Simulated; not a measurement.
# Tl2B: a trial structure relaxed, part 2 of 3

Where does this trial cell of Tl2B go when cell and atoms are let free?

DFT PBE, scalar-relativistic, plane waves, PAW. Earlier steps stand in the parts before.

### 4 Coarse relaxation, continued

The end of the coarse run is made exact in the group found at a tolerance of 0.06 Å and reduced to its primitive cell.

Input file input.yaml:

```yaml
crystal:
  lattice:
    - [3.843224286, 0.0, 0.0]
    - [-1.921612143, 3.3283298641, 0.0]
    - [0.0, 0.0, 11.0265975348]
  atoms:
    - { symbol: Tl, position: [0.3333333333, 0.6666666667, 0.883568027] }
    - { symbol: Tl, position: [0.3333333333, 0.6666666667, 0.616431973] }
    - { symbol: Tl, position: [0.6666666667, 0.3333333333, 0.116431973] }
    - { symbol: Tl, position: [0.6666666667, 0.3333333333, 0.383568027] }
    - { symbol: B, position: [0.0, 0.0, 0.0] }
    - { symbol: B, position: [0.0, 0.0, 0.5] }
basis:
  ecutwfc: 420
kpoints:
  mp_grid: { grid: [6, 6, 2] }
hamiltonian:
  xc: pbe
scf:
  occupations: { method: gaussian, width: 0.1 }
  lower_state_search: "off"
output:
  forces: true
  stress: true
  eigenvalues: true
relax:
  adjacent_minimum: "off"
  f_tol: 0.04
  max_steps: 70
  cell: { stress_tol: 0.4 }
```

Launch:

```
$ dft run input.yaml --threads 1 --pin off --max-ram 2560MiB --backend cpu --events-out ev --progress --plain --runs-dir out
```

Log:

```text
Warning: RAYON_NUM_THREADS=1 ignored (pool sized by the plan → 1); use --threads N
Engine: dft, x86_64-unknown-linux-gnu
Pseudopotentials: kind: paw
Pseudopotential: Tl, paw, valence charge 13, recommended cutoff 420 eV (normal), Tl.paw
Pseudopotential: B, paw, valence charge 3, recommended cutoff 420 eV (normal), B.paw
Functional definition: PBE
  parameter kappa = 0.804
  parameter beta = 0.06672455060314922
  exchange = pbe_x(kappa = kappa, mu = beta*pi^2/3)
  correlation = pbe_c(beta = beta)
Crystal: 6 atoms, lattice volume = 141.047 Å³
Basis set: ecut = 420 eV, 2773 PW (Γ), exchange–correlation on 54×54×150 points (8 copies of the dense FFT grid, shifted against one another)
Bands: 35, of which v1, the nominal top of the filled ones, is band 29 counted from 1 (28 counted from 0)
Symmetry: 24 space group operations
Space group: P63/mmc (ITA 194), of the structure as read, at distance tolerance 5.2e-5 Å
k-points: 14 of 72
Non-local potential: Tl, projectors of the file, l = 0: 2, l = 1: 2, l = 2: 2, l = 3: 1
Non-local potential: B, projectors of the file, l = 0: 2, l = 1: 2, l = 2: 1
PAW form: soft (Blöchl's): semilocal exchange-correlation on the pseudo side does not see the compensation charge
PAW one-centre angular grid: Tl, 590 points (default); XC on 64 Gauss nodes
PAW one-centre angular grid: B, 110 points (default); XC on 64 Gauss nodes
Initial density: superposition of atomic densities (neutral atoms: chi_scale 0, normalization atom), corrected by the library's trained network
Initial wavefunctions: pseudopotential atomic-orbital guess
Functional: x = pbe(κ = 0.804, μ = 0.2195149727645171), c = pbe(β = 0.06672455060314922)
SCF iter   1: F=—  HF=-46082.685768 eV  |F-HF|=—  |Δ(HF+E_count)|=         —  Δρ=1.52e-3  dr2=4.43e-3  ethr=1.77e-3  ⟨swp⟩=6.0  Hψ=2019  notcnv=0
preconditioner: auto → LDOS  [metal: Δε(μ)=0.004 eV  Ē_g=11.646 eV  σ=0.100 eV  W_gap=0.02  n_scr=38 (ndim 8)  ℏωp=23.8 eV  f_vac=0.012  D(μ)=7.10/eV (n_scr^D=64)  β→1.0]
SCF iter   2: F=—  HF=-46082.687115 eV  |F-HF|=—  |Δ(HF+E_count)|=   1.35e-3  Δρ=5.90e-4  dr2=9.55e-4  ethr=7.64e-6  ⟨swp⟩=2.0  Hψ=1007  notcnv=0
preconditioner: auto → Kerker (q_TF=auto, 2.353 Å⁻¹)  [metal: Δε(μ)=0.005 eV  Ē_g=11.631 eV  σ=0.100 eV  W_gap=0.03  n_scr=38 (ndim 8)  ℏωp=23.8 eV  f_vac=0.008  D(μ)=7.14/eV (n_scr^D=64)  β→0.5]
SCF iter   3: F=—  HF=-46082.687099 eV  |F-HF|=—  |Δ(HF+E_count)|=   1.53e-5  Δρ=1.89e-4  dr2=9.42e-5  ethr=1.65e-6  ⟨swp⟩=2.6  Hψ=771  notcnv=0
SCF iter   4: F=—  HF=-46082.687154 eV  |F-HF|=—  |Δ(HF+E_count)|=   5.45e-5  Δρ=7.80e-5  dr2=1.67e-5  ethr=1.62e-7  ⟨swp⟩=2.1  Hψ=613  notcnv=0
SCF iter   5: F=—  HF=-46082.687163 eV  |F-HF|=—  |Δ(HF+E_count)|=   9.62e-6  Δρ=2.24e-5  dr2=1.52e-6  ethr=2.87e-8  ⟨swp⟩=2.0  Hψ=590  notcnv=0
SCF iter   6: F=—  HF=-46082.687164 eV  |F-HF|=—  |Δ(HF+E_count)|=   6.18e-7  Δρ=7.32e-6  dr2=1.45e-7  ethr=2.63e-9  ⟨swp⟩=2.0  Hψ=590  notcnv=0
SCF iter   7: F=-46082.687164 eV  HF=-46082.687164 eV  |F-HF|=3.81e-9  |Δ(HF+E_count)|=   4.88e-8  Δρ=2.35e-6  dr2=7.44e-9  ethr=1.72e-10  ⟨swp⟩=7.7  Hψ=2050  notcnv=0
SCF 1 converged in 7 iterations: F = -46082.687164 eV  dr2 = 7.44e-9
relax step   1: F+E_penalty+E_count = -46082.68716416 eV  Δ(F+E_penalty+E_count) = +0.000e0 eV  max|allowed force component| = 5.403e-2 eV/Å  Δτ_max = 0.0000 Å  P = +0.930 GPa  Ω = 141.047 Å³  (7 SCF iters, dr2 threshold 1.00e-7 eV, accepted)
Crystal: 6 atoms, lattice volume = 146.266 Å³
Basis set: ecut = 420 eV, 2847 PW (Γ), exchange–correlation on 54×54×150 points (8 copies of the dense FFT grid, shifted against one another)
Initial density: handed on by an earlier stage of this run
Initial wavefunctions: those handed on with the density
iter 1 solved again at ethr=9.83e-5 eV; its pass at ethr=3.10e-3 eV (dr2=5.70e-2 eV) is discarded
SCF iter   1: F=—  HF=-46082.746691 eV  |F-HF|=—  |Δ(HF+E_count)|=         —  Δρ=3.50e-3  dr2=5.71e-2  ethr=9.83e-5  ⟨swp⟩=1.0  Hψ=2796  notcnv=0
preconditioner: auto → LDOS  [metal: Δε(μ)=0.078 eV  Ē_g=11.521 eV  σ=0.100 eV  W_gap=0.39  n_scr=38 (ndim 8)  ℏωp=23.4 eV  f_vac=0.016  D(μ)=3.87/eV (n_scr^D=38)  β→1.0]
SCF iter   2: F=—  HF=-46082.736158 eV  |F-HF|=—  |Δ(HF+E_count)|=   1.05e-2  Δρ=1.60e-3  dr2=4.40e-3  ethr=9.83e-5  ⟨swp⟩=3.0  Hψ=903  notcnv=0
SCF iter   3: F=—  HF=-46082.736185 eV  |F-HF|=—  |Δ(HF+E_count)|=   2.67e-5  Δρ=1.16e-3  dr2=4.56e-3  ethr=7.58e-6  ⟨swp⟩=2.0  Hψ=894  notcnv=0
SCF iter   4: F=—  HF=-46082.735195 eV  |F-HF|=—  |Δ(HF+E_count)|=   9.89e-4  Δρ=1.98e-4  dr2=7.33e-5  ethr=7.58e-6  ⟨swp⟩=2.0  Hψ=893  notcnv=0
SCF iter   5: F=—  HF=-46082.735183 eV  |F-HF|=—  |Δ(HF+E_count)|=   1.24e-5  Δρ=8.50e-5  dr2=1.21e-5  ethr=1.26e-7  ⟨swp⟩=2.0  Hψ=894  notcnv=0
SCF iter   6: F=-46082.735179 eV  HF=-46082.735179 eV  |F-HF|=1.98e-7  |Δ(HF+E_count)|=   4.03e-6  Δρ=1.26e-5  dr2=1.52e-7  ethr=1.03e-9  ⟨swp⟩=4.3  Hψ=2443  notcnv=0
SCF 2 converged in 6 iterations: F = -46082.735179 eV  dr2 = 1.52e-7
relax step   2: F+E_penalty+E_count = -46082.73517896 eV  Δ(F+E_penalty+E_count) = -4.801e-2 eV  max|allowed force component| = 2.770e-1 eV/Å  Δτ_max = 0.0166 Å  P = -0.360 GPa  Ω = 146.266 Å³  energy of the carried Pulay correction = -2.168e-3 eV  (6 SCF iters, dr2 threshold 6.00e-7 eV, accepted)
Crystal: 6 atoms, lattice volume = 148.591 Å³
Basis set: ecut = 420 eV, 2909 PW (Γ), exchange–correlation on 54×54×150 points (8 copies of the dense FFT grid, shifted against one another)
iter 1 solved again at ethr=1.71e-4 eV; its pass at ethr=3.10e-3 eV (dr2=9.93e-2 eV) is discarded
SCF iter   1: F=—  HF=-46082.593063 eV  |F-HF|=—  |Δ(HF+E_count)|=         —  Δρ=7.21e-3  dr2=9.86e-2  ethr=1.71e-4  ⟨swp⟩=1.0  Hψ=2805  notcnv=0
preconditioner: auto → Resta (q_TF=auto, 2.332 Å⁻¹)  ε∞=5.2  [insulator: Δε(μ)=0.108 eV  Ē_g=11.343 eV  σ=0.100 eV  W_gap=0.55  n_scr=38 (ndim 8)  ℏωp=23.2 eV  f_vac=0.001  D(μ)=2.93/eV (n_scr^D=6)  ε∞_Penn≈5.2]
SCF iter   2: F=—  HF=-46082.575373 eV  |F-HF|=—  |Δ(HF+E_count)|=   1.77e-2  Δρ=3.44e-3  dr2=1.70e-2  ethr=1.70e-4  ⟨swp⟩=1.9  Hψ=546  notcnv=0
SCF iter   3: F=—  HF=-46082.572777 eV  |F-HF|=—  |Δ(HF+E_count)|=   2.60e-3  Δρ=7.23e-4  dr2=6.77e-4  ethr=2.93e-5  ⟨swp⟩=1.9  Hψ=580  notcnv=0
SCF iter   4: F=—  HF=-46082.572866 eV  |F-HF|=—  |Δ(HF+E_count)|=   8.91e-5  Δρ=9.76e-5  dr2=1.53e-5  ethr=1.17e-6  ⟨swp⟩=2.0  Hψ=607  notcnv=0
SCF iter   5: F=—  HF=-46082.572892 eV  |F-HF|=—  |Δ(HF+E_count)|=   2.61e-5  Δρ=2.77e-5  dr2=1.26e-6  ethr=2.64e-8  ⟨swp⟩=2.1  Hψ=886  notcnv=0
SCF iter   6: F=-46082.572893 eV  HF=-46082.572892 eV  |F-HF|=5.39e-8  |Δ(HF+E_count)|=   7.79e-7  Δρ=7.62e-6  dr2=1.46e-7  ethr=1.03e-9  ⟨swp⟩=5.6  Hψ=2114  notcnv=0
SCF 3 converged in 6 iterations: F = -46082.572893 eV  dr2 = 1.46e-7
relax step   3: F+E_penalty+E_count = -46082.57289255 eV  Δ(F+E_penalty+E_count) = +1.623e-1 eV  max|allowed force component| = 7.601e-1 eV/Å  Δτ_max = 0.1177 Å  P = -2.207 GPa  Ω = 148.591 Å³  energy of the carried Pulay correction = -3.108e-3 eV  (6 SCF iters, dr2 threshold 6.00e-7 eV, rejected (line search))
Crystal: 6 atoms, lattice volume = 144.645 Å³
iter 1 solved again at ethr=1.22e-4 eV; its pass at ethr=3.10e-3 eV (dr2=7.05e-2 eV) is discarded
SCF iter   1: F=—  HF=-46082.785102 eV  |F-HF|=—  |Δ(HF+E_count)|=         —  Δρ=5.92e-3  dr2=7.03e-2  ethr=1.22e-4  ⟨swp⟩=1.1  Hψ=2847  notcnv=0
preconditioner: auto → Kerker (q_TF=auto, 2.343 Å⁻¹)  [metal: Δε(μ)=0.051 eV  Ē_g=11.419 eV  σ=0.100 eV  W_gap=0.28  n_scr=38 (ndim 8)  ℏωp=23.5 eV  f_vac=0.003  D(μ)=3.99/eV (n_scr^D=38)]
SCF iter   2: F=—  HF=-46082.770237 eV  |F-HF|=—  |Δ(HF+E_count)|=   1.49e-2  Δρ=2.77e-3  dr2=1.22e-2  ethr=1.21e-4  ⟨swp⟩=1.9  Hψ=547  notcnv=0
SCF iter   3: F=—  HF=-46082.767503 eV  |F-HF|=—  |Δ(HF+E_count)|=   2.73e-3  Δρ=6.26e-4  dr2=6.17e-4  ethr=2.11e-5  ⟨swp⟩=1.9  Hψ=567  notcnv=0
SCF iter   4: F=—  HF=-46082.767514 eV  |F-HF|=—  |Δ(HF+E_count)|=   1.11e-5  Δρ=1.28e-4  dr2=3.42e-5  ethr=1.06e-6  ⟨swp⟩=2.0  Hψ=610  notcnv=0
SCF iter   5: F=—  HF=-46082.767540 eV  |F-HF|=—  |Δ(HF+E_count)|=   2.58e-5  Δρ=5.18e-5  dr2=6.46e-6  ethr=5.90e-8  ⟨swp⟩=2.9  Hψ=917  notcnv=0
SCF iter   6: F=—  HF=-46082.767535 eV  |F-HF|=—  |Δ(HF+E_count)|=   5.06e-6  Δρ=1.57e-5  dr2=7.84e-7  ethr=1.11e-8  ⟨swp⟩=2.0  Hψ=611  notcnv=0
SCF iter   7: F=—  HF=-46082.767541 eV  |F-HF|=—  |Δ(HF+E_count)|=   6.05e-6  Δρ=5.80e-6  dr2=1.04e-7  ethr=1.35e-9  ⟨swp⟩=2.0  Hψ=608  notcnv=0
SCF iter   8: F=—  HF=-46082.767541 eV  |F-HF|=—  |Δ(HF+E_count)|=   5.43e-8  Δρ=1.97e-6  dr2=1.37e-8  ethr=1.79e-10  ⟨swp⟩=2.1  Hψ=627  notcnv=0
SCF iter   9: F=-46082.767541 eV  HF=-46082.767541 eV  |F-HF|=5.09e-11  |Δ(HF+E_count)|=   3.75e-9  Δρ=5.07e-7  dr2=5.32e-10  ethr=6.62e-12  ⟨swp⟩=4.0  Hψ=1758  notcnv=0
SCF 4 converged in 9 iterations: F = -46082.767541 eV  dr2 = 5.32e-10
relax step   4: F+E_penalty+E_count = -46082.76754069 eV  Δ(F+E_penalty+E_count) = -3.236e-2 eV  max|allowed force component| = 8.219e-2 eV/Å  Δτ_max = 0.0330 Å  P = -0.496 GPa  Ω = 144.645 Å³  energy of the carried Pulay correction = -1.503e-3 eV  (9 SCF iters, accepted)
Crystal: 6 atoms, lattice volume = 143.051 Å³
Basis set: ecut = 420 eV, 2787 PW (Γ), exchange–correlation on 54×54×150 points (8 copies of the dense FFT grid, shifted against one another)
iter 1 solved again at ethr=1.23e-6 eV; its pass at ethr=3.10e-3 eV (dr2=7.13e-4 eV) is discarded
SCF iter   1: F=—  HF=-46082.776759 eV  |F-HF|=—  |Δ(HF+E_count)|=         —  Δρ=8.72e-4  dr2=6.50e-4  ethr=1.23e-6  ⟨swp⟩=3.0  Hψ=2740  notcnv=0
preconditioner: auto → Kerker (q_TF=auto, 2.347 Å⁻¹)  [metal: Δε(μ)=0.108 eV  Ē_g=11.498 eV  σ=0.100 eV  W_gap=0.48  n_scr=38 (ndim 8)  ℏωp=23.6 eV  f_vac=0.002  D(μ)=3.44/eV (n_scr^D=24)]
SCF iter   2: F=—  HF=-46082.776666 eV  |F-HF|=—  |Δ(HF+E_count)|=   9.29e-5  Δρ=4.92e-4  dr2=2.15e-4  ethr=1.12e-6  ⟨swp⟩=1.0  Hψ=490  notcnv=0
SCF iter   3: F=—  HF=-46082.776653 eV  |F-HF|=—  |Δ(HF+E_count)|=   1.24e-5  Δρ=7.58e-5  dr2=1.12e-5  ethr=3.71e-7  ⟨swp⟩=2.1  Hψ=882  notcnv=0
SCF iter   4: F=—  HF=-46082.776655 eV  |F-HF|=—  |Δ(HF+E_count)|=   1.32e-6  Δρ=2.30e-5  dr2=1.95e-6  ethr=1.92e-8  ⟨swp⟩=2.9  Hψ=907  notcnv=0
iter 5 did not close the SCF: its close was put off for the readings that it lacked (scf_convergence_deferred on its scf_iter line)
SCF iter   5: F=-46082.776655 eV  HF=-46082.776655 eV  |F-HF|=1.93e-8  |Δ(HF+E_count)|=   5.03e-7  Δρ=8.73e-6  dr2=3.98e-7  ethr=3.36e-9  ⟨swp⟩=2.0  Hψ=569  notcnv=0
SCF iter   6: F=-46082.776655 eV  HF=-46082.776655 eV  |F-HF|=6.69e-9  |Δ(HF+E_count)|=   1.09e-7  Δρ=3.46e-6  dr2=2.64e-8  ethr=6.86e-10  ⟨swp⟩=2.0  Hψ=1776  notcnv=0
the search or the solves at the SCF's close seem to have found levels that the self-consistency loop had missed (the run counts 1). By its estimate they hold under 1e-12 electrons; where the run keeps them, the occupations were computed again with them
SCF 5 converged in 6 iterations: F = -46082.776655 eV  dr2 = 2.64e-8
relax step   5: F+E_penalty+E_count = -46082.77665539 eV  Δ(F+E_penalty+E_count) = -9.115e-3 eV  max|allowed force component| = 9.771e-3 eV/Å  Δτ_max = 0.0146 Å  P = -0.303 GPa  Ω = 143.051 Å³  energy of the carried Pulay correction = -8.419e-4 eV  (6 SCF iters, dr2 threshold 6.00e-7 eV, accepted)
Basis set: ecut = 420 eV, 2787 PW (Γ), exchange–correlation on 54×54×160 points (8 copies of the dense FFT grid, shifted against one another)
Initial wavefunctions: pseudopotential atomic-orbital guess (no wavefunctions were taken with the density)
iter 1 solved again at ethr=6.44e-9 eV; its pass at ethr=3.10e-3 eV (dr2=3.74e-6 eV) is discarded
SCF iter   1: F=—  HF=-46082.777686 eV  |F-HF|=—  |Δ(HF+E_count)|=         —  Δρ=8.35e-5  dr2=1.22e-6  ethr=6.44e-9  ⟨swp⟩=3.9  Hψ=3606  notcnv=0
preconditioner: auto → Kerker (q_TF=auto, 2.347 Å⁻¹)  [metal: Δε(μ)=0.108 eV  Ē_g=11.505 eV  σ=0.100 eV  W_gap=0.48  n_scr=38 (ndim 8)  ℏωp=23.6 eV  f_vac=0.003  D(μ)=3.43/eV (n_scr^D=24)]
SCF iter   2: F=—  HF=-46082.777705 eV  |F-HF|=—  |Δ(HF+E_count)|=   1.95e-5  Δρ=4.44e-5  dr2=3.35e-7  ethr=2.10e-9  ⟨swp⟩=2.4  Hψ=749  notcnv=0
SCF iter   3: F=—  HF=-46082.777711 eV  |F-HF|=—  |Δ(HF+E_count)|=   5.43e-6  Δρ=2.34e-6  dr2=6.06e-9  ethr=5.78e-10  ⟨swp⟩=2.0  Hψ=893  notcnv=0
iter 4 did not close the SCF: its close was put off for the readings that it lacked (scf_convergence_deferred on its scf_iter line)
SCF iter   4: F=-46082.777711 eV  HF=-46082.777711 eV  |F-HF|=1.53e-10  |Δ(HF+E_count)|=   6.47e-9  Δρ=5.84e-7  dr2=1.73e-9  ethr=1.04e-11  ⟨swp⟩=2.0  Hψ=613  notcnv=0
iter 5 did not close the SCF: its close was put off for the readings that it lacked (scf_convergence_deferred on its scf_iter line)
SCF iter   5: F=-46082.777711 eV  HF=-46082.777711 eV  |F-HF|=1.46e-11  |Δ(HF+E_count)|=  4.07e-10  Δρ=2.11e-7  dr2=1.68e-10  ethr=2.98e-12  ⟨swp⟩=2.0  Hψ=577  notcnv=0
SCF iter   6: F=-46082.777711 eV  HF=-46082.777711 eV  |F-HF|=7.28e-12  |Δ(HF+E_count)|=  6.55e-11  Δρ=4.42e-8  dr2=2.44e-12  ethr=1.00e-12  ⟨swp⟩=2.1  Hψ=1493  notcnv=0
SCF 6 converged in 6 iterations: F = -46082.777711 eV  dr2 = 2.44e-12
relax step   6: F+E_penalty+E_count = -46082.77771079 eV  Δ(F+E_penalty+E_count) = -1.055e-3 eV  max|allowed force component| = 9.619e-3 eV/Å  Δτ_max = 0.0000 Å  P = -0.305 GPa  Ω = 143.051 Å³  stress off target by 3.52e-1 GPa  SCF on the basis re-selected at this cell (its energy is not comparable with the rows above)  (6 SCF iters)
basis re-selected at this cell: Δ(F+E_penalty+E_count) = -1.055e-3 eV, ΔP = -0.001 GPa vs the last step (what re-selecting the basis moved, of the pressure what is left beyond the Pulay correction that the steps carried, after the strain that the cell walked since its last selection, with what the two solves' SCF thresholds leave and, on support functions, any second-order correction that the steps lacked; it is no measure of the basis error at this ecutwfc). The dense FFT grid was sized anew with the basis: this SCF ran on 27×27×80 points, the steps before it on 27×27×75, so part of this shift can come from that change (see relax.cell in the input reference). This SCF's stress stands 3.52e-1 GPa from its target on what of the cell is left free (relax.cell.stress_tol is 4.00e-1 GPa) and its largest allowed force component is 9.62e-3 eV/Å (relax.f_tol is 4.00e-2 eV/Å): within both
SCF converged after 6 iterations
Free energy (F): -46082.777711 eV
Harris-Foulkes:  -46082.777711 eV  (|F-HF|=7.28e-12)
Internal energy: -46082.760539 eV  (E = F + TS)
E sigma→0 (E₀):  -46082.769125 eV
Entropy (-TS):   -0.017171 eV (-2.862 meV/atom)
Fermi energy:    8.561157 eV
--- Per-component energies (eV) ---
  E_band       = -21.793139
  E_kinetic    = 1419.698598
  E_local      = -3974.201783  (includes V_loc(G=0)·N_el)
  E_nonlocal   = 1295.397508
  E_hartree    = 1489.793886
  E_xc         = -978.885368
  E_vxc        = -634.849801  (∫ρ·V_xc dr)
  E_paw        = -40820.809980  (= ΣΔE_a)
  E_vpaw       = -1107.425580  (= ΣTr[D̂ρ^β])
  E_aug_tail   = 0.000134  (compensation charges beyond the density's cutoff)
  E_ewald      = -4513.753536
  E_smearing   = -0.017171  (= −TS)
  E_closure    = 0.000000  (closes the sum)
  Σ components = -46082.777711   (vs F -46082.777711, Δ=0.00e0)
--- Forces (eV/Å), atoms counted from 1 ---
  atom   1  Tl    -0.00000000     0.00000000    -0.00961854
  atom   2  Tl     0.00000000     0.00000000     0.00961854
  atom   3  Tl     0.00000000    -0.00000000     0.00961854
  atom   4  Tl     0.00000000    -0.00000000    -0.00961854
  atom   5  B      0.00000000    -0.00000000     0.00000000
  atom   6  B     -0.00000000     0.00000000     0.00000000
  max |Σ_I F_I| component: 1.39e-17 eV/Å
--- Stress (GPa, compression-positive) ---
       -0.351657       0.000000      -0.000000
       -0.000000      -0.351657      -0.000000
       -0.000000      -0.000000      -0.210237
  P = ⅓ Tr σ = -0.3045 GPa (-3.045 kbar)
--- Band table (eV; the first three rows and the last of 14) ---
  k-point 0: bands = ["-2.9707", "-2.8920", "-2.7335", "-2.7335", "-2.6719", "-2.6719", "-2.6633", "-2.6633", "-2.5505", "-2.5505", "-2.5500", "-2.5500", "-2.5208", "-2.4343", "-2.4343", "-2.4064", "-2.4064", "-2.3782", "-2.2327", "-2.2327", "-1.8325", "-1.3595", "0.9284", "3.1753", "4.7975", "9.0337", "9.6173", "10.1297", "10.1297", "10.2432", "10.2432", "12.5570", "12.8793", "14.0639", "14.0639"]
  k-point 1: bands = ["-2.9374", "-2.9374", "-2.7103", "-2.7103", "-2.7103", "-2.7103", "-2.6090", "-2.6090", "-2.6090", "-2.6090", "-2.5115", "-2.5115", "-2.5115", "-2.5115", "-2.4379", "-2.4379", "-2.2906", "-2.2906", "-2.2906", "-2.2906", "-1.6448", "-1.6448", "1.8127", "1.8127", "6.6801", "6.6801", "10.1840", "10.1840", "10.1840", "10.1840", "11.4815", "11.4815", "13.4977", "13.4977", "14.5079"]
  k-point 2: bands = ["-2.9460", "-2.8871", "-2.8574", "-2.7579", "-2.7362", "-2.6706", "-2.6283", "-2.6135", "-2.5817", "-2.5761", "-2.5042", "-2.5024", "-2.5022", "-2.4938", "-2.4200", "-2.4138", "-2.3762", "-2.3441", "-2.2864", "-2.2222", "-1.3294", "-0.8478", "1.2968", "3.4709", "5.1374", "7.9758", "8.3182", "9.5686", "9.7550", "9.7640", "10.1130", "11.7018", "11.9566", "13.6989", "14.0774"]
  k-point 13: bands = ["-3.0450", "-3.0450", "-2.8694", "-2.8694", "-2.7717", "-2.7717", "-2.5628", "-2.5628", "-2.5094", "-2.5094", "-2.4976", "-2.4976", "-2.4634", "-2.4634", "-2.4100", "-2.4100", "-2.3298", "-2.3298", "-2.1263", "-2.1263", "2.7146", "2.7146", "3.3346", "3.3346", "3.5106", "3.5106", "7.1367", "7.1367", "7.5149", "7.5149", "8.3613", "8.3613", "12.4571", "12.4571", "12.7006"]
--- Relaxed structure (5 steps of the walk, 4 accepted, 1 SCFs on fresh bases) ---
  F+E_penalty+E_count = -46082.77771079 eV   max|allowed force component| = 9.619e-3 eV/Å   (the final SCF, on the basis selected at the relaxed cell)
  cell:  # Å, volume = 143.0511 Å³
    - [3.7757395915697467, 0.0, 0.0]
    - [-1.8878697957848734, 3.2698864043740814, 0.0]
    - [0.0, 0.0, 11.586612081907097]
  atoms:
    - { symbol: Tl, position: [0.3333333333333333, 0.6666666666666666, 0.8807580802118822] }
    - { symbol: Tl, position: [0.3333333333333333, 0.6666666666666666, 0.6192419197881177] }
    - { symbol: Tl, position: [0.6666666666666665, 0.3333333333333333, 0.11924191978811785] }
    - { symbol: Tl, position: [0.6666666666666665, 0.3333333333333333, 0.3807580802118821] }
    - { symbol: B, position: [-1.1245295852839965e-34, -5.786475568890203e-35, -9.873266850295376e-35] }
    - { symbol: B, position: [-9.833297815112083e-35, -9.644125948150334e-35, 0.49999999999999994] }
```

It took 13 s on 1 thread of Intel Xeon 6975P-C (Granite Rapids), shared host; peak memory 0.47 GiB.

The steps of the relaxation:

| step | E - E(step 1) (eV/cell) | largest force component (eV/Å) | pressure (GPa) | volume (Å³) |
| --- | --- | --- | --- | --- |
| 1 | 0.0000 | 0.0540 | 0.93 | 141.05 |
| 2 | -0.0480 | 0.2770 | -0.36 | 146.27 |
| 3 | 0.1143 | 0.7601 | -2.21 | 148.59 |
| 4 | -0.0804 | 0.0822 | -0.50 | 144.65 |
| 5 | -0.0895 | 0.0098 | -0.30 | 143.05 |
| 6 | -0.0905 | 0.0096 | -0.30 | 143.05 |

Step 1 is the start. Step 6 repeats the geometry before it on a plane-wave basis chosen anew for that cell, so its energy need not be comparable with the rows above. Step 3 was tried and not accepted.

|  | before | after | change |
| --- | --- | --- | --- |
| a (Å) | 3.843 | 3.776 | -1.8 % |
| b (Å) | 3.843 | 3.776 | -1.8 % |
| c (Å) | 11.027 | 11.587 | +5.1 % |
| volume (Å³/atom) | 23.51 | 23.84 | +1.4 % |
| shortest distance (Å) | 2.564 | 2.581 | +0.7 % |
| space group (0.01 Å) | P6_3/mmc | P6_3/mmc | same |

The run keeps the 24 symmetry operations of the start, so it could not have lowered the symmetry.

[end of part 2 of 3]
